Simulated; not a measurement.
**SiC (F-43m): phonon calculation by finite displacements, by script**

Wanted for SiC (F-43m): a phonon calculation by finite displacements.

All numbers are computed with the Python package of the program. Level of theory: DFT r2SCAN, plane waves, PAW.

**1. The system**

The structure is cubic, space group F-43m (No. 216). The conventional cell has a = 4.358 Å, b = 4.358 Å, c = 4.358 Å, α = 90.00°, β = 90.00°, γ = 90.00°. Around Si (site symmetry -43m) lie 4 C at 1.89 Å. C (site symmetry -43m) is surrounded by 4 Si at 1.89 Å.

The script reads sic.xyz:

```xyz
2
Lattice="0.0 2.179 2.179 2.179 0.0 2.179 2.179 2.179 0.0" Properties=species:S:1:pos:R:3 pbc="T T T"
Si    0.00000000    0.00000000    0.00000000
C     1.08950000    1.08950000    1.08950000
```

**2. Script**

run_phonons.py

```python
'''Harmonic phonons of SiC.'''

from pathlib import Path
import logging
import sys

import dft as az
import numpy as np

logging.basicConfig(stream=sys.stdout, format='%(levelname)s %(message)s')
logger = logging.getLogger('run')
logger.setLevel(logging.INFO)

cell = az.Crystal.from_extxyz('sic.xyz')
path = [
    ('K', (-0.375, 0.0, 0.375)),
    ('G', (0.0, 0.0, 0.0)),
    ('L', (0.0, 0.0, 0.5)),
    ('W', (-0.5, -0.25, 0.25)),
    ('X', (-0.5, -0.5, 0.0)),
]

# the k mesh has to be a multiple of the supercell
job = (
    cell.calculation()
    .functional('r2scan')
    .scf(tolerance=1e-07)
    .occupations(az.OccupationsMethod.FIXED)
    .kpoints(6, 6, 6)
    .phonons('fd', supercell=2, amplitude=0.01, path=[q for _, q in path], intervals=6, temperatures=(0, 500, 50))
)
outcome = job.run(threads=1, runs_dir='out')
folder = Path(outcome.output_folder) / 'results'
ph = outcome.phonons

print('modes at Gamma (1/cm):', np.round(ph.gamma_omega_inv_cm, 1) + 0.0)
logger.info(f'{ph.n_members} displaced supercells, sum-rule residual {ph.asr_residual_pre_ev_ang2:.1e} eV/A^2')
table = np.loadtxt(folder / 'phbands.tsv', comments='#')
n_modes = len(ph.gamma_omega_inv_cm)
omega = table[:, 1 : 1 + n_modes]
for i, (label, _) in enumerate(path):
    print(f'{label:3s}', ' '.join(f'{v:7.1f}' for v in omega[min(i * 6, len(omega) - 1)]))
# a negative number stands for an imaginary frequency
print(f'lowest {omega.min():.1f}, highest {omega.max():.1f} 1/cm on the path;', 'unstable' if omega.min() < -10 else 'no imaginary branch')
sums = ph.harmonic_sums
logger.info(f'zero-point energy {1000 * sums.zero_point_energy_ev:.2f} meV per cell')
t, f_vib = np.asarray(sums.temperatures_k), np.asarray(sums.vibrational_free_energy_ev)
for temperature, value in zip(t, f_vib):
    logger.info(f'T = {temperature:6.0f} K   F_vib = {1000 * value:9.2f} meV per cell')
```

**3. The input behind the calls**

The package turns the script's settings into the engine's input:

```yaml
crystal:
  lattice:
    - [0.0, 2.179, 2.179]
    - [2.179, 0.0, 2.179]
    - [2.179, 2.179, 0.0]
  atoms:
    - { symbol: Si, position: [0.0, 0.0, 0.0] }
    - { symbol: C, position: [0.25, 0.25, 0.25] }
kpoints:
  mp_grid:
    grid: [6, 6, 6]
hamiltonian:
  xc: r2scan
scf:
  convergence:
    dr2_threshold: 1.0e-07
  occupations:
    method: fixed
phonons:
  method: fd
  supercell: [2, 2, 2]
  amplitude: 0.01
  qpath:
    path:
      - [-0.375, 0.0, 0.375]
      - [0.0, 0.0, 0.0]
      - [0.0, 0.0, 0.5]
      - [-0.5, -0.25, 0.25]
      - [-0.5, -0.5, 0.0]
    npoints: 6
  temperatures:
    t_min: 0.0
    t_max: 500.0
    t_step: 50.0
```

**4. Running it**

On the command line:

```sh
python run_phonons.py
```

Q: Predict the main results. Wanted: free energy; gap on the mesh; largest force; zero-point energy of the lattice; highest frequency; electronic dielectric constant; largest mean Born charge.

As calculated:

| quantity | value |
| --- | --- |
| free energy | -7130.5939 eV (of the supercell) |
| gap on the mesh | 1.71 eV |
| largest force | 0.000 eV/Å |
| zero-point energy of the lattice | 222.28 meV per cell |
| highest frequency | 798 cm⁻¹ |
| imaginary modes at these points | none |
| electronic dielectric constant | 6.52 |
| largest mean Born charge | +2.72 e on Si |

The long-range field of a polar crystal is left out, so longitudinal optical modes near Γ lie too low. All modes computed here are real. The highest lies at 798 cm⁻¹ (23.9 THz). The mean electronic dielectric constant of 6.52 means a refractive index near 2.55 below the gap, the same along all axes. The ions' share of the static constant isn't in it. A measured high-frequency dielectric constant of SiC is 6.49 (quoted in “Infrared properties of SiC particles”, 1999, arxiv:astro-ph/9903031); the calculated 6.52 misses it by +0.5 %. On the mesh the gap is 1.71 eV; the true edges may lie between its points. The cell isn't relaxed first, so the values belong to this volume. The k-point mesh is coarse, and energy and stress weren't tested for convergence. No non-analytic term is added, so at the zone centre the longitudinal optical modes of a polar crystal aren't split off. The structure is taken as given and the supercell is small; imaginary modes can come from an unrelaxed or unstable start.

**Sources of the measured values.**

From “Infrared properties of SiC particles”, 1999, arxiv:astro-ph/9903031, for a bulk crystal of SiC: high-frequency dielectric constant 6.49.

Run times: of two timed runs behind this (inputs of 2 atoms), the shorter needed 77 s of wall time and the longer 78 s, on one thread of Arm Neoverse V1. The hosts were shared, and the program was a development build.
